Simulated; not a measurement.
# Ti3Ag under changes of volume

One of the cells (17.312 Å³/atom); the others are scaled copies at fixed shape and fractional positions:

```
CELL_PARAMETERS angstrom
4.18700 0.00000 0.00000
0.00000 4.18700 0.00000
0.00000 0.00000 3.95000
ATOMIC_POSITIONS crystal
Ag 0.00000 0.00000 0.00000
Ti 0.50000 0.50000 0.00000
Ti 0.50000 0.00000 0.50000
Ti 0.00000 0.50000 0.50000
```

```yaml
Program: an electronic-structure code
Functional: r2SCAN
Potentials_or_basis: built-in PAW
Cutoff: "500 eV (not typed: the program's choice for these potentials)"
k_mesh: 7 × 7 × 7
Occupations: fermi-dirac, width 0.05 eV
Spin: no spin polarisation
```

```csv
volume (Å³/atom),energy over the lowest point (meV/atom),pressure (GPa)
16.273,11.16,5.5
16.619,?,?
16.966,0.00,0.0
17.312,2.65,-2.3
17.658,10.12,-4.5
18.004,21.89,-6.4
18.351,37.59,-8.1
```

What does the run at 16.619 Å³/atom give?

Energy over the lowest point 2.64 meV/atom; pressure 2.6 GPa.

Worked out: A Birch-Murnaghan fit of order 3 (a polynomial in V^(-2/3)) to the other rows has its minimum at 16.96 Å³/atom with B0 = V·E''(V) = 120 GPa and B' = 4.1 at fixed shape and positions, which overstates the stiffness. It gives 2.63 meV/atom at 16.619 Å³/atom, against the run's 2.64, and -dE/dV = 2.5 GPa, against 2.6.

Energies are extrapolated to zero smearing.

Caveats: the PAW data sets come from PBE, with cores solved anew for the run's functional, which leaves a small shift of forces and pressure.

Time and hardware: 7 timed runs behind this (r2SCAN single point; inputs of 4 atoms) needed 4.8 to 5.9 s of wall time each (median 5.3 s), on 2 threads of AMD EPYC 7R43 (Zen 3). Launch command: `dft run input.yaml --threads 2 --pin off --max-ram 5632MiB --backend cpu --events-out ev --progress --plain --runs-dir out`. The hosts were shared, so the times are rough. The program was a development build.
